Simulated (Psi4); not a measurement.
**CH3I (methyl iodide) at wB97X-V/def2-SVPD (core potential)**

Aim: the vertical singlet–triplet gap of CH3I (methyl iodide) at wB97X-V/def2-SVPD (core potential), from 2 runs. 

The calculation is run with Psi4 1.11.

5 further runs of the same task are left out: 2 that didn't finish, 3 set aside as unsound or not needed.

**Experimental background.**

From NIST CCCBDB, for the gas: dipole moment 1.62 D.

How close the calculation comes is told below.

**1. The structure to begin with**

The species is CH3I (5 atoms), meant as a singlet with charge 0. As SMILES, `CI`. The coordinates come from a PBE0-D4/def2-TZVP relaxation.

Bond lengths: C1–I2 2.129 Å, C1–H3 1.086 Å, C1–H4 1.086 Å, C1–H5 1.086 Å. Angles: I2–C1–H3 107.7°, I2–C1–H4 107.7°, I2–C1–H5 107.7°, H3–C1–H4 111.2°, H3–C1–H5 111.2°, H4–C1–H5 111.2°.

**2. A single-point energy at wB97X-V/def2-SVPD (core potential)**

ch3i.inp reads:

```
memory 2200 MB

molecule {
  C     -0.044100    -0.162730     0.153180
  I      0.368060     1.358130    -1.278460
  H      0.760650    -0.889590     0.103440
  H     -0.088230     0.307420     1.130650
  H     -0.996380    -0.613220    -0.108810
  symmetry c1
  no_reorient
  no_com
}

set basis def2-SVPD
set puream true
set e_convergence 1e-09
set d_convergence 1e-08
set scf_type pk
set dft_radial_points 99
set dft_spherical_points 590

energy('wb97x-v')
print_variables()
```

Launch:

```
$ psi4 ch3i.inp ch3i.out -n 1
```

ch3i.out:

```text
[...]
    !!!  WARNING: ECP capability is in beta. Please check occupations closely.  !!!
[...]
  Running in c1 symmetry.
[...]
  Nuclear repulsion =   61.822912910671484
[...]
  Multiplicity = 1
[...]
  Nalpha       = 17
  Nbeta        = 17
[...]
    Number of basis functions: 79
[...]
   @RKS iter   1:  -337.23137396546247   -2.41096e+00   9.44826e-03 DIIS/ADIIS
[...]
   @RKS iter  11:  -337.55439990586706   -2.31353e-11   6.63620e-09 DIIS
[...]
    Orbital Energies [Eh]
    ---------------------
    Doubly Occupied:
       1A    -10.334416     2A     -6.942057     3A     -4.976480
       4A     -4.960663     5A     -4.960662     6A     -2.029334
       7A     -2.024287     8A     -2.024287     9A     -2.011132
      10A     -2.011132    11A     -0.886790    12A     -0.764347
      13A     -0.552485    14A     -0.552482    15A     -0.456136
      16A     -0.352585    17A     -0.352585
[...]
  @RKS Final Energy:  -337.55439990586706
   => Energetics <=
    Nuclear Repulsion Energy =             61.8229129106714836
    One-Electron Energy =                -693.7284917969456046
    Two-Electron Energy =                 314.0244988542151532
    DFT Exchange-Correlation Energy =     -19.8044390493949045
    Empirical Dispersion Energy =           0.0000000000000000
    VV10 Nonlocal Energy =                  0.1311191755868173
    Total Energy =                       -337.5543999058670579
[...]
 Multipole Moments:
 ------------------------------------------------------------------------------------
     Multipole            Electronic (a.u.)      Nuclear  (a.u.)        Total (a.u.)
 ------------------------------------------------------------------------------------
 L = 1.  Multiply by 2.5417464519 to convert [e a0] to [Debye]
 Dipole X            :        -16.4053818           16.2760977           -0.1292841
 Dipole Y            :        -60.5353419           60.0582931           -0.4770488
 Dipole Z            :         56.9842671          -56.5352011            0.4490661
 Magnitude           :                                                    0.6677951
[...]
```

Wall time 80 s (1 thread of Intel Xeon Platinum 8259CL at 2.50GHz (Skylake/Cascade Lake), shared host); peak memory 0.95 GiB.

**3. The triplet, same level**

ch3i.xyz reads:

```xyz
5
CH3I
C     -0.044100    -0.162730     0.153180
I      0.368060     1.358130    -1.278460
H      0.760650    -0.889590     0.103440
H     -0.088230     0.307420     1.130650
H     -0.996380    -0.613220    -0.108810
```

calc.py reads:

```python
import psi4

psi4.set_memory(2200000000)
psi4.set_num_threads(1)
psi4.set_output_file('ch3i.out', False)

with open('ch3i.xyz') as f:
    atoms = ''.join(f.readlines()[2:])
mol = psi4.geometry('0 3\n' + atoms + 'symmetry c1')

options = {'basis': 'def2-SVPD', 'reference': 'uks', 'puream': True, 'e_convergence': 1e-09, 'd_convergence': 1e-08, 'scf_type': 'pk', 'dft_radial_points': 99, 'dft_spherical_points': 590, 'maxiter': 100}
psi4.set_options(options)

e_tot, wfn = psi4.energy('wb97x-v', molecule=mol, return_wfn=True)
print(f'wb97x-v energy: {e_tot:.10f} Eh')
```

Launch:

```
$ python calc.py
```

ch3i.out:

```text
[...]
    !!!  WARNING: ECP capability is in beta. Please check occupations closely.  !!!
[...]
  Running in c1 symmetry.
[...]
  Nuclear repulsion =   61.822912910671484
[...]
  Multiplicity = 3
[...]
  Nalpha       = 18
  Nbeta        = 16
[...]
    Number of basis functions: 79
[...]
   @UKS iter   1:  -337.05220996593425   -2.21264e+00   9.47851e-03 ADIIS/DIIS
[...]
   @UKS iter  16:  -337.38136428844348   -4.26326e-12   9.76371e-09 DIIS
[...]
   @S^2 Observed:                2.005903136E+00
[...]
    Orbital Energies [Eh]
    ---------------------
    Alpha Occupied:
       1A    -10.267785     2A     -6.993583     3A     -5.029854
       4A     -5.015174     5A     -5.007188     6A     -2.082945
       7A     -2.080027     8A     -2.073559     9A     -2.061752
      10A     -2.061531    11A     -0.905651    12A     -0.784304
      13A     -0.538328    14A     -0.528970    15A     -0.489096
      16A     -0.427322    17A     -0.389763    18A     -0.184776
    Alpha Virtual:
      19A      0.071750    20A      0.075045    21A      0.081886
      22A      0.082871    23A      0.144728    24A      0.148574
      25A      0.152040    26A      0.176428    27A      0.186152
[...]
  @UKS Final Energy:  -337.38136428844348
   => Energetics <=
    Nuclear Repulsion Energy =             61.8229129106714836
    One-Electron Energy =                -692.7705860760248697
    Two-Electron Energy =                 313.2467079558044247
    DFT Exchange-Correlation Energy =     -19.8115950684836015
    Empirical Dispersion Energy =           0.0000000000000000
    VV10 Nonlocal Energy =                  0.1311959895891280
    Total Energy =                       -337.3813642884434785
[...]
 Multipole Moments:
 ------------------------------------------------------------------------------------
     Multipole            Electronic (a.u.)      Nuclear  (a.u.)        Total (a.u.)
 ------------------------------------------------------------------------------------
 L = 1.  Multiply by 2.5417464519 to convert [e a0] to [Debye]
 Dipole X            :          4.4372566           -4.4814188           -0.0441622
 Dipole Y            :         16.3875856          -16.5362928           -0.1487072
 Dipole Z            :        -15.4173042           15.5662439            0.1489397
 Magnitude           :                                                    0.2150516
[...]
```

The script printed:

```text
wb97x-v energy: -337.3813642884 Eh
```

Run time: 1.9 min. Hardware: 1 thread of Intel Xeon Platinum 8259CL at 2.50GHz (Skylake/Cascade Lake), shared host; peak memory 0.94 GiB.

**4. Outcome**

Level: wB97X-V/def2-SVPD (core potential).

```
                                        quantity          value
                           singlet: total energy  -337.55440 Eh
                          singlet: dipole moment         1.70 D
                            singlet: HOMO energy       -9.59 eV
                            singlet: LUMO energy        0.98 eV
                          singlet: HOMO–LUMO gap       10.57 eV
                           triplet: total energy  -337.38136 Eh
                          triplet: dipole moment         0.55 D
     triplet: HOMO energy (highest over α and β)       -5.03 eV
      triplet: LUMO energy (lowest over α and β)       -3.57 eV
                                   triplet: ⟨S²⟩          2.006
vertical energy of the triplet above the singlet       4.709 eV
```

In words: At this shape the triplet lies 4.71 eV (109 kcal/mol) above the singlet. At wB97X-V/def2-SVPD: Experiment gives 1.62 D for the dipole moment (NIST CCCBDB), so the computed value is 0.08 D (5 %) too high.
